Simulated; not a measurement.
Relaxation of a periodic cell of 13 atoms, Li₅Co₄As₄ (host LiCoAs, host structure P4/nmm, interstitial Li), to a largest force component of 0.03 eV/Å in at most 60 steps.

Level of theory: DFT PBE, scalar-relativistic, plane waves, PAW. Settings: cutoff 420 eV, k mesh 3x3x3, gaussian smearing 0.1 eV, spin collinear.

```xyz
13
Lattice="-3.7080 -3.7080 0.0000 3.7080 -3.7080 0.0000 0.0000 0.0000 6.1216" Properties=species:S:1:pos:R:3
Li 0.000 -1.854 4.107
Li 1.854 -3.708 2.015
Co 1.854 -1.854 0.000
Co 0.000 -3.708 0.000
As 1.854 -3.708 4.727
As 0.000 -1.854 1.395
Li 0.000 -5.562 4.107
Li -1.854 -3.708 2.015
Co -1.854 -1.854 0.000
Co 0.000 0.000 0.000
As -1.854 -3.708 4.727
As 0.000 -5.562 1.395
Li 0.025 -4.075 2.745
```

Question: Where does it end, and by what steps?

Answer: It converged. Limits of this set-up: coarse k mesh, a small cell, in which the defect meets its images, a typed lattice constant that wasn't relaxed here. After 4 steps the energy has fallen by 1.250 eV; Li13 moved furthest, 0.45 Å.

```csv
step,energy less start (eV),largest force component (eV/Å),accepted
0,0.0000,2.826,yes
1,-0.8611,1.560,yes
2,-1.2103,0.310,yes
3,-1.2487,0.074,yes
4,-1.2496,0.002,yes
```

```xyz
13
Lattice="-3.7080 -3.7080 0.0000 3.7080 -3.7080 0.0000 0.0000 0.0000 6.1216" Properties=species:S:1:pos:R:3
Li 0.002 -1.683 4.187
Li 2.056 -3.736 1.886
Co 1.856 -1.882 -0.024
Co 0.002 -3.736 -0.024
As 1.838 -3.736 4.658
As 0.002 -1.900 1.415
Li 0.002 -5.790 4.187
Li -2.052 -3.736 1.886
Co -1.852 -1.882 -0.024
Co 0.002 -0.028 -0.024
As -1.834 -3.736 4.658
As 0.002 -5.573 1.415
Li 0.002 -3.736 3.036
```

Whether the end is a true minimum wasn't checked by a vibrational analysis.

Time of the run: 2.3 min on 4 threads of AMD EPYC 7R43 64-Core Processor (Zen 3) (shared host), peak memory 0.95 GiB.
